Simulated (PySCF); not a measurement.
# CsI: bond curves at several levels of theory

Aim: find the lowest electronic state of CsI, scan its bond at several levels of theory, and get bond length, wavenumber and dissociation energy from each curve.

Program: PySCF 2.14.0. Level of theory: Cs def2-TZVPP with ECP46, I def2-TZVPP with ECP28, scalar-relativistic core potentials. These are calculated values, not measurements.

### 1 The job

A driver script around PySCF takes these settings:

| Item | Value |
| --- | --- |
| atoms | Cs, I |
| charge | 0 |
| basis | Cs def2-TZVPP with ECP46, I def2-TZVPP with ECP28 |
| Hamiltonian | scalar-relativistic core potentials |
| basis functions | 86 |
| electrons treated | 34 |
| masses in u | 132.9054, 126.9045 |
| levels | PBE0, PBE, r²SCAN, B3LYP, PBEsol, r²SCANh, B97-3, ωB97X, HF, MP2, SCS-MP2, CCSD, CCSD(T) |
| grid | 80 radial by 434 angular points |
| occupations | held fixed by the projection of orbital angular momentum |
| dissociation limit | Cs + I, each in its ground configuration |
| starting distance in angstrom | 3.515 |
| values of 2S to try | 0, 2 |

After this run come: PBE0 along the bond; Higher solutions at PBE0; PBE; r²SCAN; B3LYP (global hybrid GGA); PBEsol (GGA); r²SCANh (hybrid meta-GGA); B97-3; ωB97X (range-separated hybrid); RHF; Correlated methods on the Hartree–Fock reference.

**Question.** What will these runs give? Wanted: for each run, Re; ωe; De; μ.

The runs gave:

Lowest PBE0 solution found, without spin–orbit coupling: ¹Σ⁺ (singlet), closed shell. The other levels ran on it alone.

```csv
level,Re (Å),ωe (cm⁻¹),De (eV),μ (D)
RHF,3.456,107.5,2.77,-13.06
RHF-MP2,3.356,114.8,3.60,n/a
RHF-SCS-MP2,3.379,112.8,3.52,n/a
RHF-CCSD,3.388,112.0,3.39,n/a
RHF-CCSD(T),3.382,112.5,3.45,n/a
PBE,3.329,115.4,3.54,-11.06
PBEsol,3.289,120.2,3.70,-10.84
r²SCAN,3.347,115.7,3.70,-11.73
r²SCANh,3.345,116.2,3.68,-11.79
B3LYP,3.371,112.5,3.45,-11.69
PBE0,3.326,117.3,3.59,-11.51
B97-3,3.365,112.3,3.60,-11.89
ωB97X,3.374,115.0,3.78,-12.34
measured,3.315192,119.178,n/a,n/a
```

De is counted to Cs + I in their ground configurations. A positive dipole means Cs(−)I(+).

Measured values: Huber and Herzberg, Constants of Diatomic Molecules, 1979.

Differences from the measured constants:

```csv
level,Re (mÅ),ωe (%)
RHF,+141,-9.8
RHF-MP2,+41,-3.6
RHF-SCS-MP2,+64,-5.4
RHF-CCSD,+73,-6.0
RHF-CCSD(T),+66,-5.6
PBE,+14,-3.1
PBEsol,-26,+0.9
r²SCAN,+32,-3.0
r²SCANh,+30,-2.5
B3LYP,+55,-5.6
PBE0,+11,-1.6
B97-3,+50,-5.8
ωB97X,+59,-3.5
```

In words: Judged by the measured constants: best bond length PBE0 (+11 mÅ), worst RHF (+141 mÅ); best wavenumber PBEsol (+0.9 %), worst RHF (-9.8 %). Among the levels with a De in the table, it runs from 2.77 eV (RHF) to 3.78 eV (ωB97X).

Correlated steps freeze 4 core orbitals. These are scalar-relativistic numbers at best; spin–orbit coupling would shift them, the dissociation energy most.

**Sources of the measured values.**

Huber and Herzberg, Constants of Diatomic Molecules, 1979 reports, for the gas: bond length Re 3.31519 Å; harmonic wavenumber ωe 119.178 cm⁻¹.
